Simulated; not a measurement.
**ZrC: response to strain**

Aim: deform ZrC (equal xy, yz and zx engineering shear strains of -1 %) and compute stress, forces and field gradients with LAPW, PAW and all-electron datasets made for the crystal.

Program: an electronic-structure code. Level of theory: DFT PBEsol, scalar-relativistic. These are calculated values, not measurements.

**1. The starting structure**

Symmetry: Fm-3m, No. 225, cubic system. Conventional cell: a = 4.700 Å, b = 4.700 Å, c = 4.700 Å, α = 90.00°, β = 90.00°, γ = 90.00°. Zr (site symmetry m-3m) is surrounded by 6 C at 2.35 Å. C (site symmetry m-3m) is surrounded by 6 Zr at 2.35 Å.

Structure file:

```cif
data_structure
_symmetry_space_group_name_H-M 'P 1'
_symmetry_Int_Tables_number 1
_cell_length_a 3.3237
_cell_length_b 3.3237
_cell_length_c 3.3237
_cell_angle_alpha 60.000
_cell_angle_beta 60.000
_cell_angle_gamma 60.000
_cell_volume 25.96
loop_
_atom_site_label
_atom_site_type_symbol
_atom_site_fract_x
_atom_site_fract_y
_atom_site_fract_z
_atom_site_occupancy
Zr1 Zr 0.50000 0.50000 0.50000 1
C1 C 0.00000 0.00000 0.00000 1
```

Atoms are numbered in the order of the input: Zr1, C2.

**2. The deformed structure**

Space group Fm-3m before, R-3m after.

**3. All-electron LAPW**

Input file input.yaml:

```yaml
crystal:
  lattice:
    - [-0.0235021, 2.33845895, 2.33845895]
    - [2.33845895, -0.0235021, 2.33845895]
    - [2.33845895, 2.33845895, -0.0235021]
  atoms:
    - { symbol: Zr, position: [0.5, 0.5, 0.5] }
    - { symbol: C, position: [0.0, 0.0, 0.0] }
kpoints:
  mp_grid: { grid: [15, 15, 15] }
  band_path:
    path:
      - [0.0, 0.0, 0.0]
      - [0.5, 0.5, 0.5]
      - [0.2525443832, 0.5, 0.7474556168]
      - [-0.2525443832, 0.2525443832, 0.5]
      - [0.0, 0.0, 0.5]
      - [0.0, 0.0, 0.0]
      - [-0.3762721916, 0.0, 0.3762721916]
      - [0.0, 0.3762721916, 0.6237278084]
      - [0.0, 0.5, 0.5]
    npoints: 5
scf:
  occupations: { method: fermi_dirac, width: 0.05 }
hamiltonian:
  xc: pbesol
  pseudopotentials: { kind: all_electron, lapw: { basis_error: 0.00025 } }
output:
  forces: true
  stress: true
  eigenvalues: true
```

Command:

```
> dft run input.yaml --threads 1 --pin off --max-ram 3072MiB --backend cpu --events-out ev --progress --plain --runs-dir out
```

The program printed:

```text
LAPW: plane waves up to 8.854 Å⁻¹, error target 2.5e-4 eV per atom; small_component_spin mean_spin; C in spheres of 1.052 Å, 6 of its electrons in bands, Dirac shells []; Zr in spheres of 1.298 Å, 30 of its electrons in bands, Dirac shells []
Engine: dft
Pseudopotentials: kind: all_electron
Pseudopotential: Zr, LAPW, valence charge 30, Koelling and Harmon's equation, gaussian nucleus
Pseudopotential: C, LAPW, valence charge 6, Koelling and Harmon's equation, gaussian nucleus
Functional definition: PBEsol
  exchange = pbesol_x
  correlation = pbesol_c
Crystal: 2 atoms, lattice volume = 25.961 Å³
Basis set: ecut = 298.6738673233721 eV, 313 PW (Γ), exchange–correlation at level 2
Bands: 22, of which v1, the nominal top of the filled ones, is band 18 counted from 1 (17 counted from 0)
Symmetry: 12 space group operations
Space group: R-3m (ITA 166), of the structure as read, at distance tolerance 3.0e-5 Å
k-points: 344 of 3375
Non-local potential: Zr, projectors of the file, none
Non-local potential: C, projectors of the file, none
Initial density: superposition of atomic densities (chi_scale 0.1, normalization cell, long waves kept (reshape's long-wave potential 0.00 eV rms))
Initial wavefunctions: plane waves of lowest kinetic energy (no species holds an atomic orbital)
Functional: x = pbesol(κ = 0.804, μ = 0.12345679012345678), c = pbesol(β = 0.046)
iter 1 solved again at ethr=1.43e-2 eV; its pass at ethr=1.00e-1 eV (dr2=5.15e0 eV) is discarded
SCF iter   1: F=—  HF=-98908.142887 eV  |F-HF|=—  |Δ(HF+E_count)|=         —  Δρ=1.17e-1  dr2=5.14e0  ethr=1.43e-2  ⟨swp⟩=2.0  Hψ=50203  notcnv=0
preconditioner: auto → Kerker (q_TF=auto, 2.881 Å⁻¹)  [metal: Δε(μ)=0.064 eV  Ē_g=18.234 eV  σ=0.050 eV  W_gap=0.31  n_scr=14 (ndim 8)  ℏωp=27.3 eV  f_vac=0.000  D(μ)=0.09/eV (n_scr^D=0)]
iter 2 solved again at ethr=1.90e-4 eV; its pass at ethr=1.43e-2 eV (dr2=6.85e-2 eV) is discarded
SCF iter   2: F=—  HF=-98906.416452 eV  |F-HF|=—  |Δ(HF+E_count)|=    1.73e0  Δρ=1.90e-2  dr2=6.82e-2  ethr=1.90e-4  ⟨swp⟩=2.0  Hψ=38180  notcnv=0
SCF iter   3: F=—  HF=-98906.408154 eV  |F-HF|=—  |Δ(HF+E_count)|=         —  Δρ=2.45e-2  dr2=2.32e-1  ethr=1.89e-4  ⟨swp⟩=2.7  Hψ=25133  notcnv=0
the basis was enlarged: its passes take 262.6 KiB over the memory plan, 1 of 1 planned eigensolver slots
SCF iter   4: F=—  HF=-98906.386400 eV  |F-HF|=—  |Δ(HF+E_count)|=   2.18e-2  Δρ=3.04e-3  dr2=8.94e-4  ethr=1.89e-4  ⟨swp⟩=2.0  Hψ=24632  notcnv=0
SCF iter   5: F=—  HF=-98906.384668 eV  |F-HF|=—  |Δ(HF+E_count)|=   1.73e-3  Δρ=1.30e-3  dr2=2.67e-4  ethr=2.48e-6  ⟨swp⟩=2.5  Hψ=23646  notcnv=0
SCF iter   6: F=—  HF=-98906.384399 eV  |F-HF|=—  |Δ(HF+E_count)|=   2.69e-4  Δρ=5.35e-4  dr2=1.00e-4  ethr=7.43e-7  ⟨swp⟩=2.2  Hψ=23502  notcnv=0
SCF iter   7: F=—  HF=-98906.384377 eV  |F-HF|=—  |Δ(HF+E_count)|=   2.22e-5  Δρ=2.11e-4  dr2=1.38e-5  ethr=2.78e-7  ⟨swp⟩=2.0  Hψ=23422  notcnv=0
SCF iter   8: F=—  HF=-98906.384375 eV  |F-HF|=—  |Δ(HF+E_count)|=   1.56e-6  Δρ=6.80e-5  dr2=1.65e-6  ethr=3.85e-8  ⟨swp⟩=2.0  Hψ=23422  notcnv=0
SCF iter   9: F=—  HF=-98906.384375 eV  |F-HF|=—  |Δ(HF+E_count)|=   5.24e-7  Δρ=2.52e-5  dr2=2.08e-7  ethr=4.58e-9  ⟨swp⟩=2.0  Hψ=23422  notcnv=0
SCF iter  10: F=-98906.384375 eV  HF=-98906.384375 eV  |F-HF|=4.10e-9  |Δ(HF+E_count)|=   6.37e-8  Δρ=4.21e-6  dr2=5.18e-9  ethr=5.79e-10  ⟨swp⟩=2.0  Hψ=23422  notcnv=0
SCF 1 converged in 10 iterations: F = -98906.384375 eV  dr2 = 5.18e-9
NSCF: frozen V_eff on 41 k-points
SCF converged after 10 iterations
Free energy (F): -98906.384375 eV
Harris-Foulkes:  -98906.384375 eV  (|F-HF|=4.10e-9)
Internal energy: -98906.381789 eV  (E = F + TS)
E sigma→0 (E₀):  -98906.383082 eV
Entropy (-TS):   -0.002586 eV (-1.293 meV/atom)
Fermi energy:    16.385383 eV
--- Per-component energies (eV) ---
  E_band       = -4558.423029
  E_kinetic    = 102112.032593
  E_xc         = -3197.916276
  E_electrostatic = -197820.498106  (all electrons and nuclei)
  E_smearing   = -0.002586  (= −TS)
  E_closure    = 0.000000  (closes the sum)
  E_atoms      = -98887.051451  (free atoms, spherical and without spin; not in F)
  Σ components = -98906.384375   (vs F -98906.384375, Δ=0.00e0)
  Basis errors (estimates in eV, not in F): energy 8.5e-5 per atom: plane waves 7.6e-5 (4.3e-5 summed), levels above the bands 2.8e-28, relativity 7.7e-9, radial functions 9.2e-6, core shells 4.9e-13; eigenvalues (radial functions only) 8.0e-7; not estimated: angular momenta, meshes, grids; target (lapw.basis_error) 2.5e-4; muffin-tin radii C 1.052 Å, Zr 1.298 Å
--- Forces (eV/Å), atoms counted from 1 ---
  atom   1  Zr    -0.00000000    -0.00000000    -0.00000000
  atom   2  C     -0.00000000     0.00000000     0.00000000
  max |Σ_I F_I| component: 8.67e-31 eV/Å
--- Stress (GPa, compression-positive) ---
       -4.508288       1.513898       1.513898
        1.513898      -4.508288       1.513898
        1.513898       1.513898      -4.508288
  P = ⅓ Tr σ = -4.5083 GPa (-45.083 kbar)
--- Band table (eV; the first three rows and the last of 344) ---
  k-point 0: bands = ["-380.9344", "-294.0635", "-294.0627", "-294.0627", "-246.9190", "-151.4999", "-151.4993", "-151.4993", "-151.4862", "-151.4862", "-31.5749", "-9.3214", "-9.3214", "-9.3045", "5.1102", "17.3177", "17.3177", "17.3876", "17.3876", "17.4088", "17.5825", "19.2038"]
  k-point 1: bands = ["-380.9344", "-294.0635", "-294.0627", "-294.0627", "-246.9190", "-151.4999", "-151.4993", "-151.4993", "-151.4862", "-151.4862", "-31.5705", "-9.3602", "-9.3246", "-9.3097", "5.2124", "16.4856", "16.6942", "16.8067", "17.6501", "17.7759", "18.0328", "19.7738"]
  k-point 2: bands = ["-380.9344", "-294.0635", "-294.0627", "-294.0627", "-246.9190", "-151.4999", "-151.4993", "-151.4993", "-151.4862", "-151.4862", "-31.5582", "-9.4721", "-9.3335", "-9.3205", "5.5072", "15.4639", "15.8616", "15.9774", "17.9678", "18.0968", "18.4812", "20.9034"]
  k-point 343: bands = ["-380.9344", "-294.0635", "-294.0627", "-294.0627", "-246.9190", "-151.4999", "-151.4993", "-151.4993", "-151.4862", "-151.4862", "-31.4638", "-10.1804", "-9.4358", "-9.4146", "8.1851", "11.1788", "13.4248", "13.4552", "20.6963", "20.9042", "21.6656", "23.2797"]
```

It took 59 s on 1 thread of Arm Neoverse V2, shared host; peak memory 0.88 GiB.

In short: pressure -4.51 GPa; no gap.

**4. PAW with frozen cores**

Input file input.yaml:

```yaml
crystal:
  lattice:
    - [-0.0235021, 2.33845895, 2.33845895]
    - [2.33845895, -0.0235021, 2.33845895]
    - [2.33845895, 2.33845895, -0.0235021]
  atoms:
    - { symbol: Zr, position: [0.5, 0.5, 0.5] }
    - { symbol: C, position: [0.0, 0.0, 0.0] }
kpoints:
  mp_grid: { grid: [15, 15, 15] }
scf:
  occupations: { method: fermi_dirac, width: 0.05 }
hamiltonian:
  xc: pbesol
  pseudopotentials: { kind: paw }
output:
  forces: true
  stress: true
  eigenvalues: true
  efg: { contact_densities: true }
```

Command:

```
> dft run input.yaml --threads 1 --pin off --max-ram 3072MiB --backend cpu --events-out ev --progress --plain --runs-dir out
```

The program printed:

```text
Zr: output.efg is read without spin–orbit coupling, which moves field gradients at and beside such atoms by some per cent and up to a factor of two; PAW files take it under magnetization.noncollinear and magnetization.spin_orbit
[... 1 set-up line as earlier in the session ...]
Pseudopotentials: kind: paw
Pseudopotential: Zr, paw, valence charge 12, recommended cutoff 420 eV (normal)
Pseudopotential: C, paw, valence charge 4, recommended cutoff 420 eV (normal)
[... 3 set-up lines as earlier in the session ...]
Crystal: 2 atoms, lattice volume = 25.961 Å³
Basis set: ecut = 420 eV, 531 PW (Γ), exchange–correlation on 48×48×48 points (8 copies of the dense FFT grid, shifted against one another)
Bands: 12, of which v1, the nominal top of the filled ones, is band 8 counted from 1 (7 counted from 0)
[... 2 set-up lines as earlier in the session ...]
k-points: 344 of 3375
Non-local potential: Zr, projectors of the file, l = 0: 3, l = 1: 2, l = 2: 2, l = 3: 2
Non-local potential: C, projectors of the file, l = 0: 2, l = 1: 2, l = 2: 1
PAW form: soft (Blöchl's): semilocal exchange-correlation on the pseudo side does not see the compensation charge
PAW frozen core: Zr, regenerated for the run's functional, and the local potential with it (the file was generated under x = pbe(κ = 0.804, μ = 0.2195149727645171), c = pbe(β = 0.06672455060314922))
PAW frozen core: C, regenerated for the run's functional, and the local potential with it (the file was generated under x = pbe(κ = 0.804, μ = 0.2195149727645171), c = pbe(β = 0.06672455060314922))
PAW one-centre angular grid: Zr, 590 points (default); XC on 64 Gauss nodes
PAW one-centre angular grid: C, 110 points (default); XC on 64 Gauss nodes
Initial density: superposition of atomic densities (neutral atoms: chi_scale 0, normalization atom), corrected by the library's trained network
Initial wavefunctions: pseudopotential atomic-orbital guess
[... 1 set-up line as earlier in the session ...]
SCF iter   1: F=—  HF=-4377.169170 eV  |F-HF|=—  |Δ(HF+E_count)|=         —  Δρ=8.71e-3  dr2=2.51e-2  ethr=1.77e-3  ⟨swp⟩=5.0  Hψ=20758  notcnv=0
preconditioner: auto → none  [metal: Δε(μ)=0.037 eV  Ē_g=17.940 eV  σ=0.050 eV  W_gap=0.18  n_scr=8 (ndim 8)  ℏωp=27.3 eV  f_vac=0.000  D(μ)=0.32/eV (n_scr^D=0)  sad-step TF]
SCF iter   2: F=—  HF=-4377.165333 eV  |F-HF|=—  |Δ(HF+E_count)|=   3.84e-3  Δρ=5.42e-3  dr2=1.04e-2  ethr=1.57e-4  ⟨swp⟩=1.0  Hψ=6880  notcnv=0
SCF iter   3: F=—  HF=-4377.163042 eV  |F-HF|=—  |Δ(HF+E_count)|=   2.29e-3  Δρ=6.61e-4  dr2=5.61e-5  ethr=6.48e-5  ⟨swp⟩=2.0  Hψ=6061  notcnv=0
SCF iter   4: F=—  HF=-4377.163021 eV  |F-HF|=—  |Δ(HF+E_count)|=   2.09e-5  Δρ=1.57e-4  dr2=2.45e-6  ethr=3.51e-7  ⟨swp⟩=2.0  Hψ=6671  notcnv=0
SCF iter   5: F=—  HF=-4377.163021 eV  |F-HF|=—  |Δ(HF+E_count)|=   4.71e-7  Δρ=2.56e-5  dr2=1.05e-7  ethr=1.53e-8  ⟨swp⟩=3.0  Hψ=6787  notcnv=0
SCF iter   6: F=-4377.163021 eV  HF=-4377.163021 eV  |F-HF|=6.18e-11  |Δ(HF+E_count)|=   4.40e-8  Δρ=1.39e-6  dr2=2.11e-10  ethr=6.25e-10  ⟨swp⟩=4.0  Hψ=12845  notcnv=0
SCF 1 converged in 6 iterations: F = -4377.163021 eV  dr2 = 2.11e-10
SCF converged after 6 iterations
Free energy (F): -4377.163021 eV
Harris-Foulkes:  -4377.163021 eV  (|F-HF|=6.18e-11)
Internal energy: -4377.160437 eV  (E = F + TS)
E sigma→0 (E₀):  -4377.161729 eV
Entropy (-TS):   -0.002584 eV (-1.292 meV/atom)
Fermi energy:    14.731669 eV
--- Per-component energies (eV) ---
  E_band       = -49.875270
  E_kinetic    = 421.780722
  E_local      = -595.509564  (includes V_loc(G=0)·N_el)
  E_nonlocal   = 106.085331
  E_hartree    = 178.085428
  E_xc         = -209.676735
  E_vxc        = -251.672391  (∫ρ·V_xc dr)
  E_paw        = -2994.186494  (= ΣΔE_a)
  E_vpaw       = -86.729988  (= ΣTr[D̂ρ^β])
  E_aug_tail   = 0.000034  (compensation charges beyond the density's cutoff)
  E_ewald      = -1283.925981
  E_core_change = 0.186821  (= ΣΔE_core)
  E_smearing   = -0.002584  (= −TS)
  E_closure    = -0.000000  (closes the sum)
  Σ components = -4377.163021   (vs F -4377.163021, Δ=0.00e0)
--- Forces (eV/Å), atoms counted from 1 ---
  atom   1  Zr    -0.00000000     0.00000000     0.00000000
  atom   2  C      0.00000000     0.00000000    -0.00000000
  max |Σ_I F_I| component: 6.18e-30 eV/Å
--- Stress (GPa, compression-positive) ---
       -4.565903       1.514415       1.514415
        1.514415      -4.565903       1.514415
        1.514415       1.514415      -4.565903
  P = ⅓ Tr σ = -4.5659 GPa (-45.659 kbar)
--- PAW observables at the nuclei: V_zz in 10²¹ V/m², potentials from the cell's mean, atoms counted from 1 ---
  atom   1  Zr V_zz =    +0.136002   η = 0.0000   by run symmetry: allowed
            electrostatic potential = -5929.904797 V   contact ρ = 489712.091842 e/Å³
  atom   2  C  V_zz =    +0.037680   η = 0.0000   by run symmetry: allowed
            electrostatic potential = -423.214632 V   contact ρ = 862.681579 e/Å³
--- Band table (eV; the first three rows and the last of 344) ---
  k-point 0: bands = ["-33.2310", "-10.9767", "-10.9767", "-10.9599", "3.4560", "15.6638", "15.6638", "15.7341", "15.7341", "15.7548", "15.9290", "17.5513"]
  k-point 1: bands = ["-33.2267", "-11.0156", "-10.9799", "-10.9650", "3.5582", "14.8317", "15.0404", "15.1528", "15.9966", "16.1224", "16.3791", "18.1211"]
  k-point 2: bands = ["-33.2144", "-11.1274", "-10.9888", "-10.9758", "3.8531", "13.8101", "14.2077", "14.3235", "16.3142", "16.4431", "16.8278", "19.2505"]
  k-point 343: bands = ["-33.1199", "-11.8356", "-11.0908", "-11.0696", "6.5314", "9.5238", "11.7699", "11.8003", "19.0407", "19.2480", "20.0112", "21.6269"]
```

Run time: 5.6 s. Hardware: 1 thread of Arm Neoverse V2, shared host; peak memory 0.42 GiB.

In short: pressure -4.57 GPa; no gap; Vzz Zr1 0.14 (η = 0.00), C2 0.04 (η = 0.00) (10²¹ V/m²).

(Continued in part 2 of 2.)
